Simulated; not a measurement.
input.yaml

```yaml
crystal:
  lattice:
    - [4.6732, -3.477, 0.0]
    - [4.6732, 3.477, 0.0]
    - [-0.762159, 0.0, 5.061944]
  atoms:
    - { symbol: Cu, position: [-0.0047096, 0.2459587, 0.0045121] }
    - { symbol: Cu, position: [0.2434135, 0.0017548, 0.4992466] }
    - { symbol: O, position: [0.2763615, 0.2282573, 0.2614652] }
    - { symbol: O, position: [0.231576, 0.2624726, 0.7492145] }
    - { symbol: Cu, position: [-0.0039161, 0.7518596, -0.0054605] }
    - { symbol: Cu, position: [0.246529, 0.5023248, 0.4959296] }
    - { symbol: O, position: [0.2673368, 0.7334186, 0.2646926] }
    - { symbol: O, position: [0.2174828, 0.774694, 0.7437671] }
    - { symbol: Cu, position: [0.4996263, 0.2554019, 0.0044931] }
    - { symbol: Cu, position: [0.7538324, 0.0008597, 0.4973928] }
    - { symbol: "N", position: [0.7180884, 0.2811445, 0.7451119], spin: 1.0 }
    - { symbol: Cu, position: [0.490794, 0.7485865, -0.0052621] }
    - { symbol: Cu, position: [0.7532332, 0.5038354, 0.516093] }
    - { symbol: O, position: [0.7679183, 0.7263766, 0.2406119] }
    - { symbol: O, position: [0.7242346, 0.7655206, 0.7477047] }
magnetization:
  spin_polarized: true
total_charge: -2
basis:
  ecutwfc: 420.0
kpoints:
  mp_grid: { grid: [2, 2, 2] }
hamiltonian:
  xc: pbe
  pseudopotentials: { kind: paw, paw: { folder: soft_1 } }
scf:
  occupations: { method: fermi_dirac, width: 0.05 }
  lower_state_search: "off"
relax:
  f_tol: 0.03
  max_steps: 60
  adjacent_minimum: "off"
```

Command:

```bash
$ dft run input.yaml --threads 2 --pin off --max-ram 5120MiB --backend cpu --events-out ev --progress --plain --runs-dir out
```

Hardware: 2 threads of Arm Neoverse V2, on a shared host.

**Question.** Roughly how long does this run take, and how much memory?

**Answer.** 99 s, with a peak of 0.64 GiB, for 6 ionic steps.
